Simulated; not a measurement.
Geometry optimisation, DFT PBE, scalar-relativistic, plane waves, PAW.

input.yaml

```yaml
crystal:
  lattice:
    - [-4.7154, -2.722437, 4.283667]
    - [4.7154, -2.722437, 4.283667]
    - [0.0, 5.444875, 4.283667]
  atoms:
    - { symbol: Al, position: [0.3493875, 0.3483534, 0.3470832] }
    - { symbol: Al, position: [0.1462312, 0.1544298, 0.14796] }
    - { symbol: Al, position: [0.6510205, 0.6449089, 0.6422602] }
    - { symbol: Al, position: [0.8577059, 0.8507248, 0.85761] }
    - { symbol: O, position: [0.5967203, 0.406076, 0.753354] }
    - { symbol: O, position: [0.7522399, 0.5925209, 0.4041675] }
    - { symbol: O, position: [0.4016593, 0.7559693, 0.5983878] }
    - { symbol: O, position: [0.4066877, 0.6017479, 0.248522] }
    - { symbol: O, position: [0.2568887, 0.4015056, 0.5880164] }
    - { symbol: O, position: [0.5977081, 0.2522473, 0.4039478] }
    - { symbol: Al, position: [0.8512895, 0.8458194, 0.3513603] }
    - { symbol: Al, position: [0.6456348, 0.6433487, 0.1414835] }
    - { symbol: Al, position: [0.1488596, 0.1587271, 0.6451102] }
    - { symbol: Al, position: [0.3540859, 0.3502678, 0.8524497] }
    - { symbol: O, position: [0.1033668, 0.9096316, 0.7461266] }
    - { symbol: O, position: [0.2403287, 0.1040049, 0.393037] }
    - { symbol: O, position: [0.9042769, 0.252751, 0.5981049] }
    - { symbol: O, position: [0.9076267, 0.1004501, 0.2489997] }
    - { symbol: O, position: [0.7489899, 0.9034207, 0.5922031] }
    - { symbol: O, position: [0.1071018, 0.752132, 0.4037856] }
    - { symbol: Al, position: [0.8558656, 0.3435217, 0.8576347] }
    - { symbol: Al, position: [0.6412707, 0.1464041, 0.6499199] }
    - { symbol: Al, position: [0.1542612, 0.6492375, 0.1426808], spin: 1.0 }
    - { symbol: O, position: [0.0997351, 0.4040477, 0.2485556] }
    - { symbol: O, position: [0.2584887, 0.5974117, 0.9052656] }
    - { symbol: O, position: [0.8974283, 0.7480649, 0.1029955] }
    - { symbol: O, position: [0.9085556, 0.5976327, 0.7468176] }
    - { symbol: O, position: [0.7567873, 0.4026503, 0.092523] }
    - { symbol: O, position: [0.0988067, 0.2529684, 0.9082194] }
    - { symbol: Al, position: [0.3481818, 0.8543773, 0.8467648] }
    - { symbol: Al, position: [0.1443276, 0.651868, 0.6466812] }
    - { symbol: Al, position: [0.6467851, 0.1530317, 0.1496088] }
    - { symbol: Al, position: [0.8542626, 0.353766, 0.3538617] }
    - { symbol: O, position: [0.5934848, 0.9035442, 0.2464663] }
    - { symbol: O, position: [0.7534101, 0.0981999, 0.8998969] }
    - { symbol: O, position: [0.4080401, 0.2483609, 0.095721] }
    - { symbol: O, position: [0.4049034, 0.0991279, 0.7518213] }
    - { symbol: O, position: [0.2486843, 0.9014601, 0.0930752] }
    - { symbol: O, position: [0.5937207, 0.7539151, 0.9050754] }
magnetization:
  spin_polarized: true
basis:
  ecutwfc: 420.0
kpoints:
  mp_grid: { grid: [2, 2, 2] }
hamiltonian:
  xc: pbe
  pseudopotentials: { kind: paw, paw: { folder: soft_1 } }
scf:
  occupations: { method: fermi_dirac, width: 0.05 }
  lower_state_search: "off"
relax:
  f_tol: 0.03
  max_steps: 60
  adjacent_minimum: "off"
```

Command:

```bash
$ dft run input.yaml --threads 4 --pin off --max-ram 10240MiB --backend cpu --events-out ev --progress --plain --runs-dir out
```

Task: Where does it end, and by what steps?

Result: The forces met the threshold. Limits of this set-up: coarse k mesh, a small cell, in which the defect meets its images. After 5 steps the energy has fallen by 1.854 eV; O20 moved furthest, 0.19 Å.

| step | energy less start (eV) | largest force component (eV/Å) | accepted |
| --- | --- | --- | --- |
| 0 | 0.0000 | 2.686 | yes |
| 1 | -1.0597 | 1.969 | yes |
| 2 | -1.8165 | 0.398 | yes |
| 3 | -1.8495 | 0.138 | yes |
| 4 | -1.8522 | 0.071 | yes |
| 5 | -1.8536 | 0.010 | yes |

```xyz
39
Lattice="-4.7154 -2.7224 4.2837 4.7154 -2.7224 4.2837 0.0000 5.4449 4.2837" Properties=species:S:1:pos:R:3
Al -0.023 0.020 4.532
Al -0.076 0.011 1.911
Al -0.021 -0.014 8.336
Al -0.008 0.004 10.954
O -0.919 1.360 7.508
O -0.718 -1.462 7.476
O 1.575 0.204 7.508
O 0.828 -1.368 5.269
O 0.734 1.461 5.381
O -1.657 -0.113 5.344
Al 0.037 -2.730 8.815
Al 0.056 -2.681 6.195
Al 0.007 2.729 4.051
Al 0.017 2.710 6.670
O 3.818 1.335 7.476
O -0.601 1.238 3.223
O -3.069 0.097 7.508
O -3.808 -1.384 5.381
O 0.740 -1.249 9.628
O 3.126 -0.052 5.270
Al -2.359 1.350 8.839
Al -2.358 1.350 6.198
Al 2.357 -1.373 4.226
O 1.453 -0.019 3.226
O 1.637 2.612 7.510
O -0.734 -3.989 7.510
O -1.450 -0.020 9.653
O -1.627 -2.624 5.369
O 0.717 3.970 5.369
Al 2.341 1.314 8.816
Al 2.375 1.273 6.195
Al -2.347 -1.389 4.052
Al -2.368 -1.388 6.671
O 1.382 -2.839 7.507
O -3.087 2.591 7.508
O -0.744 -1.269 3.193
O -1.442 2.688 5.344
O 3.117 -2.700 5.269
O 0.714 1.249 9.664
```

The run took 82 s on 4 threads of Arm Neoverse V1, with other jobs on the host, peak memory 1.4 GiB.
